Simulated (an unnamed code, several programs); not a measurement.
ScCuSe₂ (C2/m) from a database of computed structures, relaxed with r2SCAN in the unnamed code (plane waves, PAW): the symmetry is C2/m (No. 12, monoclinic); conventional cell a = 14.280 Å, b = 3.899 Å, c = 6.718 Å, β = 117.4°, 20.76 Å³ an atom. Sc is surrounded by 6 Se at 2.68–2.78 Å; Cu is surrounded by 4 Se at 2.42–2.45 Å; Se is surrounded by 2 Cu at 2.43–2.45 Å and 3 Sc at 2.70–2.78 Å; Se is surrounded by 2 Cu at 2.42 Å and 3 Sc at 2.68–2.74 Å. The cell was then scaled with its shape and fractional coordinates held, which makes it stiffer than a relaxed compression. Calculated for a static, non-magnetic cell.

```csv
V (Å³/atom),E (meV/atom)
19.517,20.98
20.140,4.93
20.763,0.00
22.009,17.13
```

Q: Pass a cubic E = c₀ + c₁u + c₂u² + c₃u³, with u = V − 20.607 Å³, through these points.

A: c₀ = 0.28, c₁ = -3.750, c₂ = 12.787, c₃ = -1.0977 (meV and Å³).

Q: Where is the minimum, and what bulk modulus follows?

A: dE/du = 0 at u = +0.150, so V₀ = 20.76 Å³. B = V₀ d²E/dV² = 20.76 × (2c₂ + 6c₃u) = 20.76 × 24.590 = 510 meV/Å³, and 1 meV/Å³ is 0.16022 GPa: 82 GPa. A third-order Birch-Murnaghan fit to all five points gives 20.76 Å³ and 81 GPa.

Q: Predict the energy and the pressure at the withheld volume, 21.386 Å³.

A: With u = +0.779: E ≈ 4.60 meV and P = −dE/dV ≈ -2.27 GPa. The run gives 4.53 meV and, from its stress, -2.26 GPa.

Timing: 5 of the runs behind this (r2SCAN single point; inputs of 8 atoms) needed 51 to 56 s of wall time each (median 52 s), on 2 threads of Arm Neoverse V1. Launch command: `dft run input.yaml --threads 2 --pin off --max-ram 3686MiB --backend cpu --events-out ev --progress --plain --runs-dir out`. The hosts were shared, so the times are rough. The unnamed code was a development build.
